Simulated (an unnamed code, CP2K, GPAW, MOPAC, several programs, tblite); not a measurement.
# What cheap methods get right for Li2GePbS4, part 2 of 2

Li2GePbS4 is computed with 10 methods of unlike cost, up to r2SCAN.

Several programs; a static lattice, no spin polarisation. Earlier steps stand in the parts before.

## (6) coarse PBE (low cutoff and mesh, the unnamed code)

Input file input.yaml:

```yaml
crystal:
  lattice:
    - [-3.2592971938, 3.2592971938, 3.9417399283]
    - [3.2592971938, -3.2592971938, 3.9417399283]
    - [3.2592971938, 3.2592971938, -3.9417399283]
  atoms:
    - { symbol: Li, position: [0.75, 0.25, 0.5] }
    - { symbol: Li, position: [0.25, 0.75, 0.5] }
    - { symbol: Ge, position: [0.5, 0.5, 0.0] }
    - { symbol: Pb, position: [0.0, 0.0, 0.0] }
    - { symbol: S, position: [0.4639024529, 0.8580462664, 0.0] }
    - { symbol: S, position: [0.1419537336, 0.1419537336, 0.6058561865] }
    - { symbol: S, position: [0.5360975471, 0.5360975471, 0.3941438135] }
    - { symbol: S, position: [0.8580462664, 0.4639024529, 0.0] }
kpoints:
  mp_grid: { grid: [2, 2, 2] }
  band_path:
    path:
      - [0.0, 0.0, 0.0]
      - [0.0, 0.0, 0.5]
      - [0.25, 0.25, 0.25]
      - [0.0, 0.5, 0.0]
      - [0.5, 0.5, -0.5]
      - [0.4209275237, 0.5790724763, -0.4209275237]
      - [-0.4209275237, 0.4209275237, 0.4209275237]
      - [-0.3418550474, 0.3418550474, 0.5]
      - [0.5, 0.5, -0.3418550474]
      - [-0.010417, 0.447917, 0.28125]
      - [-0.3788347713, 0.3788347713, 0.3788347713]
    npoints: 1
hamiltonian:
  xc: pbe
scf:
  occupations: { method: fermi_dirac, width: 0.02 }
  n_extra_bands: 6
output:
  forces: true
  stress: true
  eigenvalues: true
basis:
  ecutwfc: 260
```

The run is started by

```console
> dft run input.yaml --threads 2 --pin off --max-ram 3686MiB --backend cpu --events-out ev --progress --plain --runs-dir out
```

What it wrote:

```text
Warning: basis.ecutwfc = 260 eV is below the records' recommended 420 eV, and the density's cutoff is lower with it unless basis.ecutrho_ratio is high enough to keep the records' density cutoff: compare with a run at a higher cutoff
Warning: RAYON_NUM_THREADS=2 ignored (pool sized by the plan → 2); use --threads N
scf.n_extra_bands = 6 over 29 filled bands (N_el = 58.0): the run solves 35 bands
Engine: dft, aarch64-unknown-linux-gnu
Pseudopotentials: kind: paw
Pseudopotential: Li, paw, valence charge 3, recommended cutoff 420 eV (normal), Li.paw
Pseudopotential: Ge, paw, valence charge 14, recommended cutoff 420 eV (normal), Ge.paw
Pseudopotential: Pb, paw, valence charge 14, recommended cutoff 420 eV (normal), Pb.paw
Pseudopotential: S, paw, valence charge 6, recommended cutoff 420 eV (normal), S.paw
Functional definition: PBE
  parameter kappa = 0.804
  parameter beta = 0.06672455060314922
  exchange = pbe_x(kappa = kappa, mu = beta*pi^2/3)
  correlation = pbe_c(beta = beta)
Crystal: 8 atoms, lattice volume = 167.493 Å³
Basis set: ecut = 260 eV, 1579 PW (Γ), exchange–correlation on 64×64×64 points (8 copies of the dense FFT grid, shifted against one another)
Bands: 35, of which v1, the nominal top of the filled ones, is band 29 counted from 1 (28 counted from 0)
Symmetry: 8 space group operations
Space group: I-42m (ITA 121), of the structure as read, at distance tolerance 5.5e-5 Å
k-points: 4 of 8
Non-local potential: Li, projectors of the file, l = 0: 3, l = 1: 2, l = 2: 1
Non-local potential: Ge, projectors of the file, l = 0: 2, l = 1: 2, l = 2: 3, l = 3: 1
Non-local potential: Pb, projectors of the file, l = 0: 2, l = 1: 2, l = 2: 2, l = 3: 2
Non-local potential: S, projectors of the file, l = 0: 2, l = 1: 2, l = 2: 2
PAW form: soft (Blöchl's): semilocal exchange-correlation on the pseudo side does not see the compensation charge
PAW one-centre angular grid: Li, 110 points (default); XC on 64 Gauss nodes
PAW one-centre angular grid: Ge, 590 points (default); XC on 64 Gauss nodes
PAW one-centre angular grid: Pb, 590 points (default); XC on 64 Gauss nodes
PAW one-centre angular grid: S, 110 points (default); XC on 64 Gauss nodes
Initial density: superposition of atomic densities (neutral atoms: chi_scale 0, normalization atom), corrected by the library's trained network
Initial wavefunctions: pseudopotential atomic-orbital guess
Functional: x = pbe(κ = 0.804, μ = 0.2195149727645171), c = pbe(β = 0.06672455060314922)
SCF iter   1: F=—  HF=-20224.053803 eV  |F-HF|=—  |Δ(HF+E_count)|=         —  Δρ=6.38e-3  dr2=3.19e-2  ethr=1.77e-3  ⟨swp⟩=7.2  Hψ=601  notcnv=0
preconditioner: auto → Resta (q_TF=auto, 2.286 Å⁻¹)  ε∞=3.7  [insulator: Δε(μ)=2.562 eV  Ē_g=11.504 eV  σ=0.020 eV  W_gap=1.00  n_scr=26 (ndim 8)  ℏωp=19.0 eV  f_vac=0.022  D(μ)=0.00/eV (n_scr^D=0)  ε∞_Penn≈3.7]
SCF iter   2: F=—  HF=-20223.979570 eV  |F-HF|=—  |Δ(HF+E_count)|=   7.42e-2  Δρ=3.80e-3  dr2=1.37e-2  ethr=5.50e-5  ⟨swp⟩=3.0  Hψ=316  notcnv=0  defer=5
SCF iter   3: F=—  HF=-20223.978251 eV  |F-HF|=—  |Δ(HF+E_count)|=   1.32e-3  Δρ=1.47e-3  dr2=1.72e-3  ethr=2.36e-5  ⟨swp⟩=2.0  Hψ=242  notcnv=0  defer=5
SCF iter   4: F=—  HF=-20223.977814 eV  |F-HF|=—  |Δ(HF+E_count)|=   4.37e-4  Δρ=2.52e-4  dr2=7.64e-5  ethr=2.97e-6  ⟨swp⟩=2.0  Hψ=241  notcnv=0  defer=5
SCF iter   5: F=—  HF=-20223.977916 eV  |F-HF|=—  |Δ(HF+E_count)|=   1.03e-4  Δρ=4.19e-5  dr2=4.35e-6  ethr=1.32e-7  ⟨swp⟩=3.0  Hψ=241  notcnv=0  defer=5
SCF iter   6: F=—  HF=-20223.977919 eV  |F-HF|=—  |Δ(HF+E_count)|=   2.31e-6  Δρ=1.02e-5  dr2=2.64e-7  ethr=7.50e-9  ⟨swp⟩=2.0  Hψ=243  notcnv=0  defer=5
SCF iter   7: F=-20223.977919 eV  HF=-20223.977919 eV  |F-HF|=1.31e-8  |Δ(HF+E_count)|=   1.42e-7  Δρ=2.70e-6  dr2=1.92e-8  ethr=1.72e-10  ⟨swp⟩=8.5  Hψ=569  notcnv=0
SCF 1 converged in 7 iterations: F = -20223.977919 eV  dr2 = 1.92e-8
NSCF: frozen V_eff on 11 k-points
SCF converged after 7 iterations
Free energy (F): -20223.977919 eV
Harris-Foulkes:  -20223.977919 eV  (|F-HF|=1.31e-8)
Internal energy: -20223.977919 eV  (E = F + TS)
E sigma→0 (E₀):  -20223.977919 eV
Fermi energy:    6.421102 eV
--- Per-component energies (eV) ---
  E_band       = -460.219118
  E_kinetic    = 874.379831
  E_local      = -4908.559710  (includes V_loc(G=0)·N_el)
  E_nonlocal   = 826.054570
  E_hartree    = 2018.585476
  E_xc         = -708.757268
  E_vxc        = -577.403157  (∫ρ·V_xc dr)
  E_paw        = -14876.170996  (= ΣΔE_a)
  E_vpaw       = -711.831423  (= ΣTr[D̂ρ^β])
  E_aug_tail   = -0.034718  (compensation charges beyond the density's cutoff)
  E_ewald      = -3449.475103
  E_smearing   = -0.000000  (= −TS)
  E_closure    = -0.000000  (closes the sum)
  Σ components = -20223.977919   (vs F -20223.977919, Δ=0.00e0)
--- Forces (eV/Å), atoms counted from 1 ---
  atom   1  Li    -0.00000000     0.00000000     0.00000000
  atom   2  Li     0.00000000     0.00000000     0.00000000
  atom   3  Ge    -0.00000000     0.00000000     0.00000000
  atom   4  Pb    -0.00000000     0.00000000     0.00000000
  atom   5  S      0.17182204    -0.17182204     0.15274445
  atom   6  S     -0.17182204    -0.17182204    -0.15274445
  atom   7  S      0.17182204     0.17182204    -0.15274445
  atom   8  S     -0.17182204     0.17182204     0.15274445
  max |Σ_I F_I| component: 5.55e-17 eV/Å
--- Stress (GPa, compression-positive) ---
        1.387766       0.000000       0.000000
        0.000000       1.387766      -0.000000
        0.000000      -0.000000       1.906180
  P = ⅓ Tr σ = 1.5606 GPa (15.606 kbar)
--- Band table (eV) ---
[... 4 lines left out ...]
```

It took 1.7 s on 2 threads of Arm Neoverse V2, shared host; peak memory 0.34 GiB.

Gap 2.24 eV; pressure 1.6 GPa.

Further single points at scaled volumes (the reference cell, shape and fractional coordinates held; logs not shown):

```tsv
volume (Å³/atom)	energy (meV/atom, from the lowest)
19.26	49.9
20.10	19.0
20.94	12.4
21.77	0.0
22.61	10.9
23.45	26.5
```

No fit is made from these points.

## (7) GLLB-SC (model potential, GPAW 26.7.0)

GLLB-SC adds a derivative discontinuity to the Kohn-Sham gap; it has no energy to relax with.

Input file run.py:

```python
import json
from ase import Atoms
from gpaw import GPAW, PW, FermiDirac

atoms = Atoms(['Li', 'Li', 'Ge', 'Pb', 'S', 'S', 'S', 'S'],
              cell=[[-3.25929719, 3.25929719, 3.94173993], [3.25929719, -3.25929719, 3.94173993], [3.25929719, 3.25929719, -3.94173993]],
              scaled_positions=[[0.75, 0.25, 0.5], [0.25, 0.75, 0.5], [0.5, 0.5, 0.0], [0.0, 0.0, 0.0], [0.463902453, 0.858046266, 0.0], [0.141953734, 0.141953734, 0.605856187], [0.536097547, 0.536097547, 0.394143813], [0.858046266, 0.463902453, 0.0]],
              pbc=True)
calc = GPAW(mode=PW(400), xc='GLLBSC', kpts={'size': (4, 4, 4), 'gamma': True},
            occupations=FermiDirac(0.02), maxiter=100, legacy_gpaw=True, txt='gpaw.txt')
atoms.calc = calc
res = {'energy': atoms.get_potential_energy(force_consistent=True)}
res['electrons'] = calc.get_number_of_electrons()
res['k'] = calc.get_ibz_k_points().tolist()
res['levels'] = [calc.get_eigenvalues(kpt=i).tolist() for i in range(len(res['k']))]
points = [[0.0, 0.0, 0.0], [0.0, 0.0, 0.5], [0.25, 0.25, 0.25], [0.0, 0.5, 0.0], [0.5, 0.5, -0.5], [0.420928, 0.579072, -0.420928], [-0.420928, 0.420928, 0.420928], [-0.341855, 0.341855, 0.5], [0.5, 0.5, -0.341855], [-0.010417, 0.447917, 0.28125], [-0.378835, 0.378835, 0.378835]]
bands = calc.fixed_density(kpts=points, symmetry='off', nbands=round(res['electrons']) // 2 + 6, convergence={'bands': -2}, txt='bands.txt')
res['points'] = [bands.get_eigenvalues(kpt=i).tolist() for i in range(len(points))]
homo, lumo = bands.get_homo_lumo()
potential = calc.hamiltonian.xc.response.calculate_discontinuity_potential(homo, lumo)
res['discontinuity'] = bands.hamiltonian.xc.response.calculate_discontinuity(potential)
json.dump(res, open('results.json', 'w'))
print('free energy (eV):', round(res['energy'], 5))
```

The run is started by

```console
> python run.py
```

What it wrote, shortened:

```text
[...]
  mode: {ecut: 400.0,
[...]
    cutoffs:
[...]
  Cutoff energy: 400.000 eV
[...]
  Total Charge: 0.000000
[...]
Number of atoms: 8
[...]
Number of bands in calculation: 31
Number of valence electrons: 44
[...]
iter:   1   -39.465453
[...]
iter:  14   -36.711112c  -7.42c -4.40c
Converged after 14 iterations.
Dipole moment: (-0.000000, -0.000000, 0.000000) |e|*Ang
Energy contributions relative to reference atoms: (reference = -667942.622478)
Kinetic:       +114.516865
Potential:     -107.361009
External:        +0.000000
XC:             -44.428141
Entropy (-ST):   -0.000000
Local:           +0.561173
SIC:             +0.000000
--------------------------
Free energy:    -36.711112
Extrapolated:   -36.711112
GLLBSC response reference energy: 2.30934 eV (from HOMO)
[...]
 Kpt  Band  Eigenvalues  Occupancy
  0    20      1.72475    2.00000
  0    21      1.72476    2.00000
  0    22      6.17869    0.00000
  0    23      6.50310    0.00000
  1    20      1.70417    2.00000
  1    21      1.77064    2.00000
  1    22      5.69662    0.00000
  1    23      6.32547    0.00000
Fermi level: 3.42605
Gap: 2.807 eV
Transition (v -> c):
  (s=0, k=7, n=21, [0.50, 0.00, 0.50]) -> (s=0, k=6, n=22, [0.50, 0.00, 0.25])
Direct/indirect transitions are different
Direct gap: 3.018 eV
Transition at: (s=0, k=9, n=21, [0.50, 0.25, 0.50])
free energy (eV): -36.71111
```

Kohn-Sham gap 2.75 eV; with the derivative discontinuity of 1.14 eV the gap is 3.89 eV.

## (8) r2SCAN (plane waves, the unnamed code)

input.yaml, as its differences from that of step 6:

```diff
@@ -15,3 +15,3 @@
 kpoints:
-  mp_grid: { grid: [2, 2, 2] }
+  mp_grid: { grid: [6, 6, 6] }
   band_path:
@@ -31,5 +31,5 @@
 hamiltonian:
-  xc: pbe
+  xc: r2scan
 scf:
-  occupations: { method: fermi_dirac, width: 0.02 }
+  occupations: { method: fixed }
   n_extra_bands: 6
@@ -39,3 +39 @@
   eigenvalues: true
-basis:
-  ecutwfc: 260
```

The run is started by

```console
> dft run input.yaml --threads 2 --pin off --max-ram 3686MiB --backend cpu --events-out ev --progress --plain --runs-dir out
```

What it wrote, shortened:

```text
Warning: RAYON_NUM_THREADS=2 ignored (pool sized by the plan → 2); use --threads N
scf.n_extra_bands = 6 over 29 filled bands (N_el = 58.0): the run solves 35 bands
[...]
Pseudopotentials: kind: paw
Pseudopotential: Li, paw, valence charge 3, recommended cutoff 500 eV (meta_gga), Li.paw
Pseudopotential: Ge, paw, valence charge 14, recommended cutoff 500 eV (meta_gga), Ge.paw
Pseudopotential: Pb, paw, valence charge 14, recommended cutoff 500 eV (meta_gga), Pb.paw
[...]
  atom   5  S      0.00057797    -0.00057797     0.00230137
  atom   6  S     -0.00057797    -0.00057797    -0.00230137
  atom   7  S      0.00057797     0.00057797    -0.00230137
  atom   8  S     -0.00057797     0.00057797     0.00230137
[...]
--- Stress (GPa, compression-positive) ---
        0.031262       0.000000       0.000000
       -0.000000       0.031262      -0.000000
        0.000000       0.000000      -0.019863
  P = ⅓ Tr σ = 0.0142 GPa (0.142 kbar)
--- Band table (eV; the first three rows and the last of 30) ---
[...]
```

Wall time 22 s (2 threads of Arm Neoverse V2, shared host); peak memory 0.81 GiB.

Gap 2.63 eV; pressure 0.0 GPa.

An earlier relaxation at this level, not shown, gives 20.94 Å³ an atom.

Further single points at scaled volumes (its own cell, shape and fractional coordinates held; logs not shown):

```tsv
volume (Å³/atom)	energy (meV/atom, from the lowest)
19.68	16.4
20.31	3.9
20.94	0.0
21.56	3.4
22.19	12.9
```

A third-order Birch-Murnaghan fit gives V₀ = 20.94 Å³ an atom and B₀ = 62 GPa, with shape and fractional coordinates held.

## (9) All methods side by side

Run the same way but not shown above: GFN1-xTB (tblite), PBE/SZV, PBE.

Gap and time are those of the single point on the reference cell; the volume comes from each method's relaxation, or else from its energy curve; the modulus is at fixed shape. Times are rough (shared host). GLLB-SC's gap includes its derivative discontinuity.

```tsv
method	kind	gap (eV)	volume (Å³/atom)	B₀ (GPa)	atoms computed	CPU time
PM6	semi-empirical	5.48	–	–	64	–
PM7	semi-empirical	6.33	22.90	35	64	–
GFN1-xTB (tblite)	tight binding	2.89	19.48	86	64	–
GFN2-xTB (tblite)	tight binding	2.51	21.13	51	64	–
PBE/DZVP	small basis	2.19	21.48	56	8	–
PBE/SZV	small basis	1.36	20.99	68	8	–
coarse PBE	low cutoff and mesh	2.24	–	–	8	3.1 s
GLLB-SC	model potential	3.89	–	–	8	–
PBE	plane waves	2.25	21.36	56	8	20 s
r2SCAN	plane waves	2.63	20.94	62	8	43 s
```

## (10) Results

The summary covers parts 1 to 2.

```
                                               quantity                                           value
                                                 r2SCAN           gap 2.63 eV, 20.94 Å³/atom, B₀ 62 GPa
         gap: nearest and farthest of the other methods    GFN2-xTB (tblite) (-0.12 eV), PM7 (+3.70 eV)
      volume: nearest and farthest of the other methods                  PBE/SZV (+0.2 %), PM7 (+9.4 %)
bulk modulus: nearest and farthest of the other methods  PBE/DZVP, PBE/SZV (about 9 % off); PM7 (-43 %)
```

**Reading.** For the gap, of the 8 methods compared (full PBE left aside), GFN2-xTB (tblite) comes nearest to r2SCAN and PM7 is farthest. Among the 5 methods compared for the volume (full PBE left aside), PBE/SZV is nearest to r2SCAN and PM7 farthest. For the bulk modulus (full PBE left aside), PBE/DZVP, PBE/SZV tie for nearest to r2SCAN; PM7 is farthest. A minimal basis or a coarse cutoff and mesh shifts results by its own error, so closeness to r2SCAN can be chance. Cluster runs see only the k-points that fold onto the zone centre, so their gaps can miss the band edges. GLLB-SC is compared with its derivative discontinuity added. No volume is given for PM6, coarse PBE, which can hide a larger miss. r2SCAN is a yardstick, not the truth: it usually gives gaps below the measured ones. Spin-orbit coupling is left out throughout.
